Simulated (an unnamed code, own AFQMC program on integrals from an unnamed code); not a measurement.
# WC (triplet): AFQMC on the coupled-cluster ladder, def2-SVP

Aim: compute WC (triplet) with auxiliary-field quantum Monte Carlo on the same integrals as coupled cluster, and set the energies side by side.

The runs use the unnamed code, Gaussian basis, and an in-house AFQMC program on its integrals; all values are calculated; def2-SVP, frozen cores.

Plan: PBE (unrestricted); r2SCAN (unrestricted); PBE0 (unrestricted); B3LYP (unrestricted); wB97M-V (unrestricted); CCSD(T) on UHF; B2PLYP (unrestricted); CCSDT(Q) on UHF; CCSD(T) on UHF; CCSD(T) on UHF; PBE (unrestricted); r2SCAN (unrestricted); PBE0 (unrestricted); B3LYP (unrestricted); wB97M-V (unrestricted); B2PLYP (unrestricted); Phaseless AFQMC, CISD trial on UHF; Phaseless AFQMC, single-determinant trial on UHF; Free-projection AFQMC, CISD trial on UHF; CCSD(T) on ROHF; CCSDT(Q) on ROHF; Phaseless AFQMC, CISD trial on ROHF; Phaseless AFQMC, single-determinant trial on ROHF.

6 further runs of the same task are left out: 6 that didn't finish.

### 1 The geometry

The geometry is a PBE0/def2-TZVP stationary point (not a proven minimum) of the parent state, kept for this charge and spin. No spin-orbit coupling is included. Elements past krypton take def2 core potentials.

2 atoms, charge 0, spin multiplicity 3.

Atoms are counted from 1 here; the program's logs count them from 0.

Bond lengths: W1–C2 1.709 Å.

### 2 PBE (unrestricted)

The input, in.yaml:

```yaml
crystal:
  periodic: [false, false, false]
  atoms:
    - {symbol: W, position_ang: [0.000000, 0.000000, 0.000000]}
    - {symbol: C, position_ang: [0.000000, 0.000000, 1.708732]}
basis:
  gaussian: {orbitals: def2-SVP}
magnetization: {spin_polarized: true, initial_magnetization: 2}
hamiltonian: {xc: {name: PBE}}
output: {orbitals: {seedname: orbitals}}
```

Launch:

```sh
$ dft run in.yaml --threads 1 --pin off --events-out ev --progress --plain --max-ram 8192MiB --backend cpu
```

What it wrote (excerpt; [...] marks lines left out):

```text
Functional definition: PBE
  name "PBE"
  cite "Perdew, Burke & Ernzerhof, Phys. Rev. Lett. 77, 3865 (1996) doi:10.1103/PhysRevLett.77.3865"
  parent pbe
[...]
465 factors; their error is unknown
[...]
mean field -2855.01698416 eV, -104.9199389679 hartree, gradient 3.2e-6 eV, S^2 2.026832; 5 other end points of the search recorded, 0 dependent functions left out
reference -2855.01701878 eV, -104.9199402401 hartree; 11, 9 occupied and 35, 37 virtual orbitals, 465 factors
Total energy: -2855.01701878 eV, -104.9199402401 hartree
```

Run time: 9 s. Hardware: 1 thread of AMD EPYC 7R13 (Zen 3), shared host; peak memory 1.6 GiB.

From the report: ⟨S²⟩ of the determinant 2.027 (pure triplet: 2.00).

### 3 r2SCAN (unrestricted)

Changes to in.yaml since step 2:

```diff
@@ -8,3 +8,2 @@
 magnetization: {spin_polarized: true, initial_magnetization: 2}
-hamiltonian: {xc: {name: PBE}}
-output: {orbitals: {seedname: orbitals}}
+hamiltonian: {xc: {name: r2SCAN}}
```

Same command.

What it wrote (excerpt; [...] marks lines left out):

```text
Functional definition: r2SCAN
  name "r2SCAN"
  cite "Furness, Kaplan, Ning, Perdew & Sun, J. Phys. Chem. Lett. 11, 8208 (2020) doi:10.1021/acs.jpclett.0c02405"
  cite "Furness, Kaplan, Ning, Perdew & Sun, J. Phys. Chem. Lett. 11, 9248 (2020) doi:10.1021/acs.jpclett.0c03077"
  parent r2scan
[...]
465 factors; their error is unknown
[...]
mean field -2855.41000903 eV, -104.9343823654 hartree, gradient 1.3e-6 eV, S^2 2.062530; 9 other end points of the search recorded, 0 dependent functions left out
reference -2855.41003205 eV, -104.9343832113 hartree; 11, 9 occupied and 35, 37 virtual orbitals, 465 factors
Total energy: -2855.41003205 eV, -104.9343832113 hartree
```

Run time: 13 s. Hardware: 1 thread of AMD EPYC 7R13 (Zen 3), shared host; peak memory 1.6 GiB.

From the report: ⟨S²⟩ of the determinant 2.063 (pure triplet: 2.00).

### 4 PBE0 (unrestricted)

Changes to in.yaml since step 3:

```diff
@@ -8,2 +8,3 @@
 magnetization: {spin_polarized: true, initial_magnetization: 2}
-hamiltonian: {xc: {name: r2SCAN}}
+hamiltonian: {xc: {name: PBE0}}
+output: {orbitals: {seedname: orbitals}}
```

Launched as before.

What it wrote (excerpt; [...] marks lines left out):

```text
Functional definition: PBE0
  name "PBE0"
  cite "Adamo & Barone, J. Chem. Phys. 110, 6158 (1999) doi:10.1063/1.478522"
  cite "Perdew, Burke & Ernzerhof, Phys. Rev. Lett. 77, 3865 (1996) doi:10.1103/PhysRevLett.77.3865"
  parent pbe
[...]
465 factors; integrals over basis functions are off by at most 6.7e-4 eV
[...]
mean field -2853.39988436 eV, -104.8605116464 hartree, gradient 1.7e-5 eV, S^2 2.050590; 3 other end points of the search recorded, 0 dependent functions left out
reference -2853.39991041 eV, -104.8605126036 hartree; 11, 9 occupied and 35, 37 virtual orbitals, 465 factors
Total energy: -2853.39991041 eV, -104.8605126036 hartree
```

It took 2 s on 1 thread of AMD EPYC 7R13 (Zen 3), shared host; peak memory 1.6 GiB.

From the report: ⟨S²⟩ of the determinant 2.051 (pure triplet: 2.00).

### 5 B3LYP (unrestricted)

Changes to in.yaml since step 4:

```diff
@@ -8,3 +8,2 @@
 magnetization: {spin_polarized: true, initial_magnetization: 2}
-hamiltonian: {xc: {name: PBE0}}
-output: {orbitals: {seedname: orbitals}}
+hamiltonian: {xc: {name: B3LYP}}
```

Launched as before.

What it wrote (excerpt; [...] marks lines left out):

```text
Functional definition: B3LYP
  name "B3LYP"
  cite "Stephens, Devlin, Chabalowski & Frisch, J. Phys. Chem. 98, 11623 (1994) doi:10.1021/j100096a001"
  cite "Becke, Phys. Rev. A 38, 3098 (1988) doi:10.1103/PhysRevA.38.3098"
  cite "Lee, Yang & Parr, Phys. Rev. B 37, 785 (1988) doi:10.1103/PhysRevB.37.785"
  cite "Vosko, Wilk & Nusair, Can. J. Phys. 58, 1200 (1980) doi:10.1139/p80-159"
[...]
465 factors; integrals over basis functions are off by at most 6.7e-4 eV
[...]
mean field -2855.75743656 eV, -104.9471500917 hartree, gradient 2.0e-5 eV, S^2 2.024928; 5 other end points of the search recorded, 0 dependent functions left out
reference -2855.75761396 eV, -104.9471566111 hartree; 11, 9 occupied and 35, 37 virtual orbitals, 465 factors
Total energy: -2855.75761396 eV, -104.9471566111 hartree
```

It took 2.1 s on 1 thread of AMD EPYC 7R13 (Zen 3), shared host; peak memory 1.6 GiB.

From the report: ⟨S²⟩ of the determinant 2.025 (pure triplet: 2.00).

### 6 wB97M-V (unrestricted)

Changes to in.yaml since step 5:

```diff
@@ -8,2 +8,3 @@
 magnetization: {spin_polarized: true, initial_magnetization: 2}
-hamiltonian: {xc: {name: B3LYP}}
+hamiltonian: {xc: {name: wB97M-V}}
+output: {orbitals: {seedname: orbitals}}
```

Launched as before.

What it wrote (excerpt; [...] marks lines left out):

```text
Functional definition: wB97M-V
  name "wB97M-V"
  cite "Mardirossian & Head-Gordon, J. Chem. Phys. 144, 214110 (2016) doi:10.1063/1.4952647"
  cite "Becke, J. Chem. Phys. 107, 8554 (1997) doi:10.1063/1.475007"
  cite "Vydrov & Van Voorhis, J. Chem. Phys. 133, 244103 (2010) doi:10.1063/1.3521275"
  # Of w^i u^j: cxij and so on, Table III.
[...]
  gx(w, u) = 1 - cx + cx01*u + cx10*w
[...]
465 factors; integrals over basis functions are off by at most 6.7e-4 eV
105 factors; integrals over basis functions are off by at most 8.2e-4 eV
[...]
mean field -2851.88199232 eV, -104.8047301429 hartree, gradient 1.8e-5 eV, S^2 2.023589; 5 other end points of the search recorded, 0 dependent functions left out
reference -2851.88203041 eV, -104.8047315425 hartree; 11, 9 occupied and 35, 37 virtual orbitals, 465 factors
Total energy: -2851.88203041 eV, -104.8047315425 hartree
```

Run time: 10 s. Hardware: 1 thread of AMD EPYC 7R13 (Zen 3), shared host; peak memory 1.6 GiB.

From the report: ⟨S²⟩ of the determinant 2.024 (pure triplet: 2.00).

### 7 CCSD(T) on UHF

Changes to in.yaml since step 6:

```diff
@@ -8,3 +8,2 @@
 magnetization: {spin_polarized: true, initial_magnetization: 2}
-hamiltonian: {xc: {name: wB97M-V}}
-output: {orbitals: {seedname: orbitals}}
+correlation: {method: ccsd_t, electrons: outside_noble_gas, hamiltonian_folder: ham}
```

Launch:

```sh
$ dft run in.yaml --threads 1 --pin off --events-out ev --progress --plain --max-ram 24576MiB --backend cuda --devices 0, --max-vram 18GiB
```

What it wrote (excerpt; [...] marks lines left out):

```text
Functional definition: HF
  name "HF"
  cite "Fock, Z. Phys. 61, 126 (1930) doi:10.1007/BF01340294"
  parent pbe
[...]
465 factors; integrals over basis functions are off by at most 6.7e-4 eV
[...]
mean field -2831.04072235 eV, -104.0388275981 hartree, gradient 1.9e-6 eV, S^2 3.869982; 32 other end points of the search recorded, 0 dependent functions left out
[...]
reference -2830.36035749 eV, -104.0138246505 hartree; 6, 4 occupied and 35, 37 virtual orbitals, 465 factors
second order -5.98946229 eV of doubles, -0.00000000 eV of singles
cycle   1  -7.07674479 eV  change    8.1e-6 eV  update   4.1e-6
[...]
cycle   4  -7.07672465 eV  change    3.3e-6 eV  update   7.4e-7
perturbative correction -0.41842794 eV, -0.0153769431 hartree
Total energy: -2837.85551008 eV, -104.2892664279 hartree
```

It took 41 s on 1 × NVIDIA H100 80GB HBM3 with 1 thread of AMD EPYC 7R13 (Zen 3), shared host; peak host memory 1.6 GiB.

From the report: ⟨S²⟩ of the determinant 3.039 (pure triplet: 2.00); correlation -7.4952 eV; T1 0.116; largest double amplitude 0.09. The determinant is far from a pure spin state, so its energy mixes those of several spin states (harmless only where they are near-degenerate, as at dissociation).

This run also writes the integrals to the folder ham.

### 8 B2PLYP (unrestricted)

Changes to in.yaml since step 7:

```diff
@@ -8,2 +8,3 @@
 magnetization: {spin_polarized: true, initial_magnetization: 2}
-correlation: {method: ccsd_t, electrons: outside_noble_gas, hamiltonian_folder: ham}
+hamiltonian: {xc: {name: B2PLYP}}
+correlation: {electrons: outside_noble_gas}
```

Launch:

```sh
$ dft run in.yaml --threads 1 --pin off --events-out ev --progress --plain --max-ram 8192MiB --backend cpu
```

What it wrote (excerpt; [...] marks lines left out):

```text
Functional definition: B2PLYP
  name "B2PLYP"
  cite "Grimme, J. Chem. Phys. 124, 034108 (2006) doi:10.1063/1.2148954"
  cite "Becke, Phys. Rev. A 38, 3098 (1988) doi:10.1103/PhysRevA.38.3098"
  cite "Lee, Yang & Parr, Phys. Rev. B 37, 785 (1988) doi:10.1103/PhysRevB.37.785"
[...]
465 factors; integrals over basis functions are off by at most 6.7e-4 eV
[...]
mean field -2845.79607015 eV, -104.5810766280 hartree, gradient 5.0e-6 eV, S^2 2.119761; 7 other end points of the search recorded, 0 dependent functions left out
5 core orbitals not correlated: weight in the atoms' cores, before any rotation towards them, 0.994 or more for the frozen orbitals, at most 0.004 for the correlated occupied ones
reference -2845.79618155 eV, -104.5810807219 hartree; 6, 4 occupied and 35, 37 virtual orbitals, 465 factors
second order -10.89221702 eV of doubles, -0.00000000 eV of singles
Total energy: -2848.73708014 eV, -104.6891567519 hartree
```

Wall time 6 s (1 thread of AMD EPYC 7R13 (Zen 3), shared host); peak memory 1.6 GiB.

From the report: ⟨S²⟩ of the determinant 2.120 (pure triplet: 2.00).

### 9 CCSDT(Q) on UHF

Changes to in.yaml since step 8:

```diff
@@ -8,3 +8,2 @@
 magnetization: {spin_polarized: true, initial_magnetization: 2}
-hamiltonian: {xc: {name: B2PLYP}}
-correlation: {electrons: outside_noble_gas}
+correlation: {method: ccsdt_q, electrons: outside_noble_gas}
```

Launch:

```sh
$ dft run in.yaml --threads 1 --pin off --events-out ev --progress --plain --max-ram 24576MiB --backend cuda --devices 0, --max-vram 18GiB
```

What it wrote (excerpt; [...] marks lines left out):

```text
Functional definition: HF
  name "HF"
  cite "Fock, Z. Phys. 61, 126 (1930) doi:10.1007/BF01340294"
  parent pbe
[...]
840 factors; integrals over basis functions are off by at most 1.4e-7 eV
[...]
mean field -2831.04076005 eV, -104.0388289834 hartree, gradient 2.5e-6 eV, S^2 3.869977; 30 other end points of the search recorded, 0 dependent functions left out
[...]
reference -2830.36040517 eV, -104.0138264027 hartree; 6, 4 occupied and 35, 37 virtual orbitals, 840 factors
second order -5.98948078 eV of doubles, -0.00000000 eV of singles
cycle   1  -5.80026166 eV  change    1.9e-1 eV  update   1.8e-1
[...]
cycle  27  -7.55655697 eV  change    9.7e-8 eV  update   1.0e-6
perturbative correction -0.09238746 eV, -0.0033951765 hartree
Total energy: -2838.00934959 eV, -104.2949199257 hartree
```

Run time: 26 s. Hardware: 1 × NVIDIA H100 80GB HBM3 with 1 thread of AMD EPYC 7R13 (Zen 3), shared host; peak host memory 1.6 GiB.

From the report: ⟨S²⟩ of the determinant 3.039 (pure triplet: 2.00); correlation -7.6489 eV; T1 0.124; largest double amplitude 0.10. The determinant is far from a pure spin state, so its energy mixes those of several spin states (harmless only where they are near-degenerate, as at dissociation).

### 10 CCSD(T) on UHF

The input, in.yaml:

```yaml
crystal:
  periodic: [false, false, false]
  atoms:
    - {symbol: W, position_ang: [0.000000, 0.000000, 0.000000]}
    - {symbol: C, position_ang: [0.000000, 0.000000, 1.708732]}
basis:
  gaussian: {orbitals: def2-TZVPP}
magnetization: {spin_polarized: true, initial_magnetization: 2}
correlation: {method: ccsd_t, electrons: outside_noble_gas}
```

The command is unchanged.

What it wrote (excerpt; [...] marks lines left out):

```text
Functional definition: HF
  name "HF"
  cite "Fock, Z. Phys. 61, 126 (1930) doi:10.1007/BF01340294"
  parent pbe
[...]
569 factors; integrals over basis functions are off by at most 1.1e-3 eV
[...]
mean field -2832.57301611 eV, -104.0951383549 hartree, gradient 2.4e-6 eV, S^2 3.863266; 30 other end points of the search recorded, 0 dependent functions left out
[...]
5 core orbitals not correlated: weight in the atoms' cores, before any rotation towards them, 0.988 or more for the frozen orbitals, at most 0.008 for the correlated occupied ones
reference -2832.02577084 eV, -104.0750274623 hartree; 6, 4 occupied and 76, 78 virtual orbitals, 569 factors
second order -7.27299431 eV of doubles, -0.00000000 eV of singles
cycle   1  -8.27355251 eV  change    6.9e-7 eV  update   5.7e-6
perturbative correction -0.61706090 eV, -0.0226765698 hartree
Total energy: -2840.91638425 eV, -104.4017514787 hartree
```

Wall time 72 s (1 × NVIDIA H100 80GB HBM3 with 1 thread of AMD EPYC 7R13 (Zen 3), shared host); peak host memory 1.6 GiB.

From the report: ⟨S²⟩ of the determinant 3.081 (pure triplet: 2.00); correlation -8.8906 eV; T1 0.117; largest double amplitude 0.07. The determinant is far from a pure spin state, so its energy mixes those of several spin states (harmless only where they are near-degenerate, as at dissociation).

### 11 CCSD(T) on UHF

Changes to in.yaml since step 10:

```diff
@@ -6,3 +6,3 @@
 basis:
-  gaussian: {orbitals: def2-TZVPP}
+  gaussian: {orbitals: "def2-QZVPP.json"}
 magnetization: {spin_polarized: true, initial_magnetization: 2}
```

The command is unchanged.

What it wrote (excerpt; [...] marks lines left out):

```text
Functional definition: HF
  name "HF"
  cite "Fock, Z. Phys. 61, 126 (1930) doi:10.1007/BF01340294"
  parent pbe
[...]
855 factors; integrals over basis functions are off by at most 1.1e-3 eV
[...]
mean field -2832.64275948 eV, -104.0977013768 hartree, gradient 2.2e-6 eV, S^2 3.862580; 32 other end points of the search recorded, 0 dependent functions left out
[...]
5 core orbitals not correlated: weight in the atoms' cores, before any rotation towards them, 0.988 or more for the frozen orbitals, at most 0.008 for the correlated occupied ones
reference -2832.10819027 eV, -104.0780563205 hartree; 6, 4 occupied and 127, 129 virtual orbitals, 855 factors
second order -7.67321807 eV of doubles, -0.00000000 eV of singles
cycle   1  -8.60839288 eV  change   -2.2e-6 eV  update   5.7e-6
perturbative correction -0.67159448 eV, -0.0246806421 hartree
Total energy: -2841.38817763 eV, -104.4190895659 hartree
```

Run time: 73 s. Hardware: 1 × NVIDIA H100 80GB HBM3 with 1 thread of AMD EPYC 7R13 (Zen 3), shared host; peak host memory 1.6 GiB.

From the report: ⟨S²⟩ of the determinant 3.083 (pure triplet: 2.00); correlation -9.2800 eV; T1 0.118; largest double amplitude 0.06. The determinant is far from a pure spin state, so its energy mixes those of several spin states (harmless only where they are near-degenerate, as at dissociation).

### 12 PBE (unrestricted)

The input, in.yaml:

```yaml
crystal:
  periodic: [false, false, false]
  atoms:
    - {symbol: W, position_ang: [0.000000, 0.000000, 0.000000]}
    - {symbol: C, position_ang: [0.000000, 0.000000, 1.708732]}
basis:
  gaussian: {orbitals: def2-TZVP}
magnetization: {spin_polarized: true, initial_magnetization: 2}
hamiltonian: {xc: {name: PBE}}
output: {orbitals: {seedname: orbitals}}
```

Launch:

```sh
$ dft run in.yaml --threads 1 --pin off --events-out ev --progress --plain --max-ram 8192MiB --backend cpu
```

What it wrote (excerpt; [...] marks lines left out):

```text
Functional definition: PBE
  name "PBE"
  cite "Perdew, Burke & Ernzerhof, Phys. Rev. Lett. 77, 3865 (1996) doi:10.1103/PhysRevLett.77.3865"
  parent pbe
[...]
504 factors; their error is unknown
[...]
mean field -2856.41045613 eV, -104.9711481181 hartree, gradient 5.0e-6 eV, S^2 2.031304; 3 other end points of the search recorded, 0 dependent functions left out
reference -2856.41049003 eV, -104.9711493639 hartree; 11, 9 occupied and 60, 62 virtual orbitals, 504 factors
Total energy: -2856.41049003 eV, -104.9711493639 hartree
```

Wall time 10 s (1 thread of AMD EPYC 7R13 (Zen 3), shared host); peak memory 1.6 GiB.

From the report: ⟨S²⟩ of the determinant 2.031 (pure triplet: 2.00).

### 13 r2SCAN (unrestricted)

Changes to in.yaml since step 12:

```diff
@@ -8,3 +8,2 @@
 magnetization: {spin_polarized: true, initial_magnetization: 2}
-hamiltonian: {xc: {name: PBE}}
-output: {orbitals: {seedname: orbitals}}
+hamiltonian: {xc: {name: r2SCAN}}
```

Launched as before.

What it wrote (excerpt; [...] marks lines left out):

```text
Functional definition: r2SCAN
  name "r2SCAN"
  cite "Furness, Kaplan, Ning, Perdew & Sun, J. Phys. Chem. Lett. 11, 8208 (2020) doi:10.1021/acs.jpclett.0c02405"
  cite "Furness, Kaplan, Ning, Perdew & Sun, J. Phys. Chem. Lett. 11, 9248 (2020) doi:10.1021/acs.jpclett.0c03077"
  parent r2scan
[...]
504 factors; their error is unknown
[...]
mean field -2856.87519419 eV, -104.9882269268 hartree, gradient 9.8e-7 eV, S^2 2.071461; 9 other end points of the search recorded, 0 dependent functions left out
reference -2856.87520813 eV, -104.9882274392 hartree; 11, 9 occupied and 60, 62 virtual orbitals, 504 factors
Total energy: -2856.87520813 eV, -104.9882274392 hartree
```

Run time: 20 s. Hardware: 1 thread of AMD EPYC 7R13 (Zen 3), shared host; peak memory 1.6 GiB.

From the report: ⟨S²⟩ of the determinant 2.071 (pure triplet: 2.00).

### 14 PBE0 (unrestricted)

Changes to in.yaml since step 13:

```diff
@@ -8,2 +8,3 @@
 magnetization: {spin_polarized: true, initial_magnetization: 2}
-hamiltonian: {xc: {name: r2SCAN}}
+hamiltonian: {xc: {name: PBE0}}
+output: {orbitals: {seedname: orbitals}}
```

Launched as before.

What it wrote (excerpt; [...] marks lines left out):

```text
Functional definition: PBE0
  name "PBE0"
  cite "Adamo & Barone, J. Chem. Phys. 110, 6158 (1999) doi:10.1063/1.478522"
  cite "Perdew, Burke & Ernzerhof, Phys. Rev. Lett. 77, 3865 (1996) doi:10.1103/PhysRevLett.77.3865"
  parent pbe
[...]
580 factors; their error is unknown
[...]
mean field -2854.82708699 eV, -104.9129603757 hartree, gradient 1.6e-5 eV, S^2 2.057949; 3 other end points of the search recorded, 0 dependent functions left out
reference -2854.82711277 eV, -104.9129613231 hartree; 11, 9 occupied and 60, 62 virtual orbitals, 580 factors
Total energy: -2854.82711277 eV, -104.9129613231 hartree
```

Run time: 2.5 s. Hardware: 1 thread of AMD EPYC 7R13 (Zen 3), shared host; peak memory 1.6 GiB.

From the report: ⟨S²⟩ of the determinant 2.058 (pure triplet: 2.00).

### 15 B3LYP (unrestricted)

Changes to in.yaml since step 14:

```diff
@@ -8,3 +8,2 @@
 magnetization: {spin_polarized: true, initial_magnetization: 2}
-hamiltonian: {xc: {name: PBE0}}
-output: {orbitals: {seedname: orbitals}}
+hamiltonian: {xc: {name: B3LYP}}
```

The command is unchanged.

What it wrote (excerpt; [...] marks lines left out):

```text
Functional definition: B3LYP
  name "B3LYP"
  cite "Stephens, Devlin, Chabalowski & Frisch, J. Phys. Chem. 98, 11623 (1994) doi:10.1021/j100096a001"
  cite "Becke, Phys. Rev. A 38, 3098 (1988) doi:10.1103/PhysRevA.38.3098"
  cite "Lee, Yang & Parr, Phys. Rev. B 37, 785 (1988) doi:10.1103/PhysRevB.37.785"
  cite "Vosko, Wilk & Nusair, Can. J. Phys. 58, 1200 (1980) doi:10.1139/p80-159"
[...]
573 factors; their error is unknown
[...]
mean field -2857.17988935 eV, -104.9994242675 hartree, gradient 1.5e-5 eV, S^2 2.028595; 5 other end points of the search recorded, 0 dependent functions left out
reference -2857.18006500 eV, -104.9994307224 hartree; 11, 9 occupied and 60, 62 virtual orbitals, 573 factors
Total energy: -2857.18006500 eV, -104.9994307224 hartree
```

It took 3 s on 1 thread of AMD EPYC 7R13 (Zen 3), shared host; peak memory 1.6 GiB.

From the report: ⟨S²⟩ of the determinant 2.029 (pure triplet: 2.00).

### 16 wB97M-V (unrestricted)

Changes to in.yaml since step 15:

```diff
@@ -8,2 +8,3 @@
 magnetization: {spin_polarized: true, initial_magnetization: 2}
-hamiltonian: {xc: {name: B3LYP}}
+hamiltonian: {xc: {name: wB97M-V}}
+output: {orbitals: {seedname: orbitals}}
```

Same command.

What it wrote (excerpt; [...] marks lines left out):

```text
Functional definition: wB97M-V
  name "wB97M-V"
  cite "Mardirossian & Head-Gordon, J. Chem. Phys. 144, 214110 (2016) doi:10.1063/1.4952647"
  cite "Becke, J. Chem. Phys. 107, 8554 (1997) doi:10.1063/1.475007"
  cite "Vydrov & Van Voorhis, J. Chem. Phys. 133, 244103 (2010) doi:10.1063/1.3521275"
  # Of w^i u^j: cxij and so on, Table III.
[...]
  gx(w, u) = 1 - cx + cx01*u + cx10*w
[...]
      + integral(e_c_pw_mod_opposite_spin*gos(b97_w_opposite, b97_u_opposite)) + vv10(b, c)
548 factors; their error is unknown
114 factors; integrals over basis functions are off by at most 2.2e-5 eV
[...]
mean field -2853.35097986 eV, -104.8587144391 hartree, gradient 1.7e-5 eV, S^2 2.027853; 5 other end points of the search recorded, 0 dependent functions left out
reference -2853.35101428 eV, -104.8587157042 hartree; 11, 9 occupied and 60, 62 virtual orbitals, 548 factors
Total energy: -2853.35101428 eV, -104.8587157042 hartree
```

Wall time 21 s (1 thread of AMD EPYC 7R13 (Zen 3), shared host); peak memory 1.6 GiB.

From the report: ⟨S²⟩ of the determinant 2.028 (pure triplet: 2.00).

[end of part 1 of 2]
